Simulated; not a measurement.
# NiO2: how settings move the results

This session on NiO2 sets out to sweep the k-point mesh shifted by half a step.

Method: DFT r2SCAN, scalar-relativistic, plane waves, PAW.

1 further run of the same task is left out (set aside as unsound or not needed). Runs told in other sessions of the task aren't counted.

**1. The starting structure**

Symmetry: C2/m, No. 12, monoclinic system. Conventional cell: a = 4.875 Å, b = 2.814 Å, c = 4.802 Å, α = 90.00°, β = 109.55°, γ = 90.00°. Around Ni (site symmetry 2/m) lie 6 O at 1.92 to 1.95 Å. O (site symmetry m) has 3 Ni at 1.92 to 1.95 Å in its first shell of neighbours.

Cell or atoms stand a little off a more symmetric structure (R-3m at a tolerance of 0.3 Å), so results at this geometry aren't those of that ideal crystal.

Coordinates:

```cif
data_structure
_symmetry_space_group_name_H-M 'C2/m'
_symmetry_Int_Tables_number 12
_cell_length_a 4.8754
_cell_length_b 2.8141
_cell_length_c 4.8023
_cell_angle_alpha 90.000
_cell_angle_beta 109.554
_cell_angle_gamma 90.000
_cell_volume 62.09
loop_
_atom_site_label
_atom_site_type_symbol
_atom_site_symmetry_multiplicity
_atom_site_Wyckoff_symbol
_atom_site_fract_x
_atom_site_fract_y
_atom_site_fract_z
_atom_site_occupancy
Ni1 Ni 2 a 0.00000 0.00000 0.00000 1
O1 O 4 i 0.73800 0.00000 0.23100 1
```

The structure comes from the Crystallography Open Database; it is used as listed.

**2. The base run, which the others are set against**

Contents of input.yaml:

```yaml
crystal:
  lattice:
    - [2.4377, -1.40705, 0.0]
    - [2.4377, 1.40705, 0.0]
    - [-1.60732, 0.0, 4.52531]
  atoms:
    - { symbol: Ni, position: [0.0, 0.0, 0.0] }
    - { symbol: O, position: [0.738, 0.738, 0.231] }
    - { symbol: O, position: [0.262, 0.262, 0.769] }
basis:
  ecutwfc: 500
kpoints:
  mp_grid: { grid: [12, 12, 6] }
hamiltonian:
  xc: r2scan
scf:
  occupations: { method: gaussian, width: 0.02 }
output:
  forces: true
  stress: true
  eigenvalues: true
  populations: true
```


**3. K-point mesh shifted by half a step: 6×6×4**

Edit input.yaml of step 2 so:

```diff
@@ -12,3 +12,3 @@
 kpoints:
-  mp_grid: { grid: [12, 12, 6] }
+  mp_grid: { grid: [6, 6, 4], shift: [0.5, 0.5, 0.5] }
 hamiltonian:
@@ -21,2 +21 @@
   eigenvalues: true
-  populations: true
```

Launch:

```console
> dft run input.yaml --threads 1 --pin off --max-ram 2560MiB --backend cpu --events-out ev --progress --plain --runs-dir out
```

Log, cut to the lines that bear on the results:

```text
Warning: RAYON_NUM_THREADS=1 ignored (pool sized by the plan → 1); use --threads N
[...]
Pseudopotentials: kind: paw
Pseudopotential: Ni, paw, valence charge 18, recommended cutoff 500 eV (meta_gga), Ni.paw
Pseudopotential: O, paw, valence charge 6, recommended cutoff 500 eV (meta_gga), O.paw
Functional definition: r2SCAN
[...]
Crystal: 3 atoms, lattice volume = 31.043 Å³
Basis set: ecut = 500 eV, 791 PW (Γ), exchange–correlation on 96×96×144 points (64 copies of the dense FFT grid, shifted against one another)
Bands: 19, of which v1, the nominal top of the filled ones, is band 15 counted from 1 (14 counted from 0)
Symmetry: 4 space group operations
Space group: C2/m (ITA 12), of the structure as read, at distance tolerance 3.1e-5 Å
k-points: 42 of 144
[...]
SCF iter   1: F=—  HF=-6979.525682 eV  |F-HF|=—  |Δ(HF+E_count)|=         —  Δρ=2.68e-2  dr2=1.83e-1  dr2_τ=1.14e-1  ethr=1.77e-3  ⟨swp⟩=5.4  Hψ=3446  notcnv=0
[...]
SCF iter   9: F=-6979.606653 eV  HF=-6979.606653 eV  |F-HF|=1.46e-8  |Δ(HF+E_count)|=   5.20e-9  Δρ=8.46e-6  dr2=2.38e-8  dr2_τ=4.90e-10  ethr=3.33e-10  ⟨swp⟩=5.0  Hψ=3274  notcnv=0
[...]
SCF converged after 9 iterations
Free energy (F): -6979.606653 eV
[...]
E sigma→0 (E₀):  -6979.606653 eV
Fermi energy:    7.335353 eV
[...]
--- Forces (eV/Å), atoms counted from 1 ---
  atom   1  Ni     0.00000000     0.00000000     0.00000000
  atom   2  O      0.23872704     0.00000000    -2.21057268
  atom   3  O     -0.23872704    -0.00000000     2.21057268
[...]
--- Stress (GPa, compression-positive) ---
      -17.251087      -0.000000       2.479611
       -0.000000     -15.873924       0.000000
        2.479633       0.000000     -22.112770
  P = ⅓ Tr σ = -18.4126 GPa (-184.126 kbar)
--- Band table (eV; the first three rows and the last of 42) ---
  k-point 0: bands = ["-100.8767", "-59.7921", "-59.7712", "-59.6583", "-12.8819", "-11.1656", "1.3981", "2.1964", "2.2364", "4.5141", "4.5223", "5.6964", "5.9479", "6.1540", "6.6332", "8.8286", "9.1053", "15.7207", "18.9619"]
[...]
```

Wall time 2.3 s (1 thread of Intel Xeon 6975P-C (Granite Rapids), shared host); peak memory 0.45 GiB.

Result: -2326.5356 eV/atom at zero smearing, pressure -18.41 GPa, largest force 2.223 eV/Å and a gap of 1.27 eV on the mesh.

**4. K-point mesh shifted by half a step set to 8×8×4**

Edit input.yaml of step 3 so:

```diff
@@ -12,3 +12,3 @@
 kpoints:
-  mp_grid: { grid: [6, 6, 4], shift: [0.5, 0.5, 0.5] }
+  mp_grid: { grid: [8, 8, 4], shift: [0.5, 0.5, 0.5] }
 hamiltonian:
```

Launch:

```console
> dft run input.yaml --threads 1 --pin off --max-ram 2560MiB --backend cpu --events-out ev --progress --plain --runs-dir out
```

Log:

```text
Warning: RAYON_NUM_THREADS=1 ignored (pool sized by the plan → 1); use --threads N
Engine: dft, x86_64-unknown-linux-gnu
[... 4 set-up lines as earlier in the session ...]
  parameter k0 = 0.174
  parameter k1 = 0.065
  parameter a1 = 4.9479
  exchange = r2scan_x(k0 = k0, k1 = k1, a1 = a1)
  correlation = r2scan_c
Crystal: 3 atoms, lattice volume = 31.043 Å³
Basis set: ecut = 500 eV, 791 PW (Γ), exchange–correlation on 96×96×144 points (64 copies of the dense FFT grid, shifted against one another)
Bands: 19, of which v1, the nominal top of the filled ones, is band 15 counted from 1 (14 counted from 0)
[... 2 set-up lines as earlier in the session ...]
k-points: 72 of 256
Non-local potential: Ni, projectors of the file, l = 0: 3, l = 1: 2, l = 2: 3, l = 3: 1
Non-local potential: O, projectors of the file, l = 0: 2, l = 1: 2, l = 2: 1
PAW form: soft (Blöchl's): semilocal exchange-correlation on the pseudo side does not see the compensation charge
PAW frozen core: Ni, regenerated for the run's functional (the file was generated under x = pbe(κ = 0.804, μ = 0.2195149727645171), c = pbe(β = 0.06672455060314922))
PAW frozen core: O, regenerated for the run's functional (the file was generated under x = pbe(κ = 0.804, μ = 0.2195149727645171), c = pbe(β = 0.06672455060314922))
PAW one-centre angular grid: Ni, 590 points (default); XC on 160 Gauss nodes
PAW one-centre angular grid: O, 302 points (default); XC on 160 Gauss nodes
Initial density: superposition of atomic densities (neutral atoms: chi_scale 0, normalization atom), corrected by the library's trained network
Initial wavefunctions: pseudopotential atomic-orbital guess
Functional: x = r2scan, c = r2scan; τ floored in thin density (d = 2e-4 eV/Å³)
SCF iter   1: F=—  HF=-6979.525637 eV  |F-HF|=—  |Δ(HF+E_count)|=         —  Δρ=2.68e-2  dr2=1.83e-1  dr2_τ=1.14e-1  ethr=1.77e-3  ⟨swp⟩=5.3  Hψ=5893  notcnv=0
preconditioner: auto → none  [insulator: Δε(μ)=1.299 eV  Ē_g=13.024 eV  σ=0.020 eV  W_gap=1.00  n_scr=8 (ndim 8)  ℏωp=31.3 eV  f_vac=0.140  D(μ)=0.00/eV (n_scr^D=0)  ε∞_Penn≈6.8]
SCF iter   2: F=—  HF=-6979.816425 eV  |F-HF|=—  |Δ(HF+E_count)|=   2.91e-1  Δρ=9.46e-2  dr2=2.14e0  dr2_τ=5.33e-2  ethr=6.10e-4  ⟨swp⟩=3.1  Hψ=3147  notcnv=0  recentre
SCF iter   3: F=—  HF=-6979.606623 eV  |F-HF|=—  |Δ(HF+E_count)|=   2.10e-1  Δρ=1.53e-2  dr2=5.16e-2  dr2_τ=9.83e-4  ethr=6.10e-4  ⟨swp⟩=3.1  Hψ=2695  notcnv=0
SCF iter   4: F=—  HF=-6979.604901 eV  |F-HF|=—  |Δ(HF+E_count)|=   1.72e-3  Δρ=7.73e-3  dr2=4.97e-3  dr2_τ=8.83e-4  ethr=1.72e-4  ⟨swp⟩=2.0  Hψ=2112  notcnv=0
SCF iter   5: F=—  HF=-6979.606653 eV  |F-HF|=—  |Δ(HF+E_count)|=   1.75e-3  Δρ=2.13e-3  dr2=9.96e-4  dr2_τ=5.23e-5  ethr=1.66e-5  ⟨swp⟩=2.9  Hψ=2663  notcnv=0
SCF iter   6: F=—  HF=-6979.606625 eV  |F-HF|=—  |Δ(HF+E_count)|=   2.87e-5  Δρ=7.09e-4  dr2=1.17e-4  dr2_τ=4.24e-6  ethr=3.32e-6  ⟨swp⟩=2.8  Hψ=2144  notcnv=0
SCF iter   7: F=—  HF=-6979.606619 eV  |F-HF|=—  |Δ(HF+E_count)|=   5.47e-6  Δρ=1.49e-4  dr2=3.87e-6  dr2_τ=1.17e-7  ethr=3.88e-7  ⟨swp⟩=1.0  Hψ=1378  notcnv=0
SCF iter   8: F=—  HF=-6979.606625 eV  |F-HF|=—  |Δ(HF+E_count)|=   5.63e-6  Δρ=3.28e-5  dr2=3.11e-7  dr2_τ=2.20e-8  ethr=1.29e-8  ⟨swp⟩=2.2  Hψ=2006  notcnv=0
SCF iter   9: F=-6979.606625 eV  HF=-6979.606625 eV  |F-HF|=1.53e-8  |Δ(HF+E_count)|=   1.67e-8  Δρ=8.60e-6  dr2=2.44e-8  dr2_τ=4.80e-10  ethr=3.33e-10  ⟨swp⟩=5.0  Hψ=5556  notcnv=0
SCF 1 converged in 9 iterations: F = -6979.606625 eV  dr2 = 2.44e-8
SCF converged after 9 iterations
Free energy (F): -6979.606625 eV
Harris-Foulkes:  -6979.606625 eV  (|F-HF|=1.53e-8)
Internal energy: -6979.606625 eV  (E = F + TS)
E sigma→0 (E₀):  -6979.606625 eV
Fermi energy:    7.365517 eV
--- Per-component energies (eV) ---
  E_band       = -534.134997
  E_kinetic    = 619.743643
  E_local      = -5702.894976  (includes V_loc(G=0)·N_el)
  E_nonlocal   = 725.030725
  E_hartree    = 2368.792220
  E_xc         = -222.785617
  E_vxc        = -324.059815  (∫ρ·V_xc dr)
  E_paw        = -1951.563190  (= ΣΔE_a)
  E_vpaw       = -611.451506  (= ΣTr[D̂ρ^β])
  E_aug_tail   = 0.002518  (compensation charges beyond the density's cutoff)
  E_vtau       = 21.915806  (kinetic-family band-sum trace: ∫τ·v_τ [+ j·A + Jᵃ·Aᵃ] dr)
  E_ewald      = -2815.567998
  E_core_change = -0.363950  (= ΣΔE_core)
  E_smearing   = -0.000000  (= −TS)
  E_closure    = -0.000000  (closes the sum)
  Σ components = -6979.606625   (vs F -6979.606625, Δ=0.00e0)
--- Forces (eV/Å), atoms counted from 1 ---
  atom   1  Ni     0.00000000     0.00000000     0.00000000
  atom   2  O      0.24035256     0.00000000    -2.21263405
  atom   3  O     -0.24035256    -0.00000000     2.21263405
  max |Σ_I F_I| component: 0.00e0 eV/Å
--- Stress (GPa, compression-positive) ---
      -17.231337      -0.000000       2.494917
       -0.000000     -15.887524       0.000000
        2.494936       0.000000     -22.121696
  P = ⅓ Tr σ = -18.4135 GPa (-184.135 kbar)
--- Band table (eV; the first three rows and the last of 72) ---
  k-point 0: bands = ["-100.8768", "-59.7918", "-59.7701", "-59.6582", "-12.9252", "-11.1575", "1.3276", "2.2154", "2.2211", "4.5668", "4.5947", "5.7461", "6.0273", "6.1398", "6.5916", "8.9003", "9.1187", "15.5305", "18.8297"]
  k-point 1: bands = ["-100.8768", "-59.7918", "-59.7701", "-59.6583", "-12.7638", "-11.3890", "1.9852", "2.1977", "2.2391", "4.5656", "4.6006", "5.0378", "5.8464", "6.0627", "6.5733", "8.9141", "9.1717", "16.7553", "18.2381"]
  k-point 2: bands = ["-100.8768", "-59.7918", "-59.7701", "-59.6583", "-12.8118", "-11.3224", "1.7518", "2.2317", "2.2370", "4.5554", "4.6097", "5.2813", "5.8726", "6.0848", "6.5770", "8.8894", "9.1639", "16.3480", "18.4911"]
  k-point 71: bands = ["-100.8730", "-59.8094", "-59.8060", "-59.6519", "-11.3333", "-11.2289", "1.1044", "2.0868", "2.8731", "3.2577", "4.0558", "4.6160", "5.1830", "5.4536", "5.9535", "8.4682", "8.8053", "20.4570", "20.7481"]
```

It took 3.3 s on 1 thread of Intel Xeon 6975P-C (Granite Rapids), shared host; peak memory 0.48 GiB.

Read-out: -2326.5355 eV/atom at zero smearing, pressure -18.41 GPa, largest force 2.226 eV/Å and a gap of 1.29 eV on the mesh.

**5. K-point mesh shifted by half a step: 10×10×6**

Edit input.yaml of step 4 so:

```diff
@@ -12,3 +12,3 @@
 kpoints:
-  mp_grid: { grid: [8, 8, 4], shift: [0.5, 0.5, 0.5] }
+  mp_grid: { grid: [10, 10, 6], shift: [0.5, 0.5, 0.5] }
 hamiltonian:
```

Launch:

```console
> dft run input.yaml --threads 1 --pin off --max-ram 2560MiB --backend cpu --events-out ev --progress --plain --runs-dir out
```

Log, cut to the lines that bear on the results:

```text
Warning: RAYON_NUM_THREADS=1 ignored (pool sized by the plan → 1); use --threads N
[...]
[... 4 set-up lines as earlier in the session ...]
[...]
Crystal: 3 atoms, lattice volume = 31.043 Å³
Basis set: ecut = 500 eV, 791 PW (Γ), exchange–correlation on 96×96×144 points (64 copies of the dense FFT grid, shifted against one another)
Bands: 19, of which v1, the nominal top of the filled ones, is band 15 counted from 1 (14 counted from 0)
[... 2 set-up lines as earlier in the session ...]
k-points: 165 of 600
[...]
SCF iter   1: F=—  HF=-6979.525589 eV  |F-HF|=—  |Δ(HF+E_count)|=         —  Δρ=2.68e-2  dr2=1.83e-1  dr2_τ=1.14e-1  ethr=1.77e-3  ⟨swp⟩=5.3  Hψ=13450  notcnv=0
[...]
SCF iter   9: F=-6979.606561 eV  HF=-6979.606561 eV  |F-HF|=1.43e-8  |Δ(HF+E_count)|=   1.70e-8  Δρ=8.29e-6  dr2=2.25e-8  dr2_τ=4.54e-10  ethr=3.33e-10  ⟨swp⟩=5.1  Hψ=12976  notcnv=0
[...]
SCF converged after 9 iterations
Free energy (F): -6979.606561 eV
[...]
E sigma→0 (E₀):  -6979.606561 eV
Fermi energy:    7.325869 eV
[...]
--- Forces (eV/Å), atoms counted from 1 ---
  atom   1  Ni     0.00000000     0.00000000     0.00000000
  atom   2  O      0.24033945     0.00000000    -2.21296913
  atom   3  O     -0.24033945    -0.00000000     2.21296913
[...]
--- Stress (GPa, compression-positive) ---
      -17.234389      -0.000000       2.493829
       -0.000000     -15.886176       0.000000
        2.493846       0.000000     -22.118007
  P = ⅓ Tr σ = -18.4129 GPa (-184.129 kbar)
--- Band table (eV; the first three rows and the last of 165) ---
  k-point 0: bands = ["-100.8769", "-59.7917", "-59.7696", "-59.6584", "-12.9666", "-11.1216", "1.2131", "2.2026", "2.2315", "4.5872", "4.6306", "5.8338", "6.1369", "6.1435", "6.5687", "8.9312", "9.1184", "15.2942", "18.8021"]
[...]
```

It took 6.4 s on 1 thread of Intel Xeon 6975P-C (Granite Rapids), shared host; peak memory 0.52 GiB.

Read-out: -2326.5355 eV/atom at zero smearing, pressure -18.41 GPa, largest force 2.226 eV/Å and a gap of 1.18 eV on the mesh.

**6. What the k-point mesh shifted by half a step changes**

ΔE: energy per atom at zero smearing, less that of the base run (12×12×6 mesh through Γ, Gaussian smearing of 0.02 eV). Pressure is positive in compression.

| shifted mesh | ΔE (meV/atom) | pressure (GPa) | largest change of a force component (eV/Å) | gap on the mesh (eV) | irreducible points | SCF cycles | CPU time |
| --- | --- | --- | --- | --- | --- | --- | --- |
| 6×6×4 | -0.03 | -18.41 | 0.002 | 1.274 | 42 | 9 | 2.3 s |
| 8×8×4 | -0.02 | -18.41 | 0.000 | 1.294 | 72 | 9 | 3.3 s |
| 10×10×6 | 0.00 | -18.41 | 0.000 | 1.184 | 165 | 9 | 6.4 s |

Times: CPU seconds on a shared machine, a rough guide.

**7. Results**

| quantity | value |
| --- | --- |
| largest energy shift, k-point mesh shifted by half a step | -0.03 meV/atom at 6×6×4 |

The densest shifted mesh lands 0.00 meV/atom from the base run. The listed cell is far from this method's equilibrium (-18.4 GPa, forces up to 2.23 eV/Å), so its values are not those of the relaxed crystal.

No run allows spin polarisation, though the cell holds Ni.
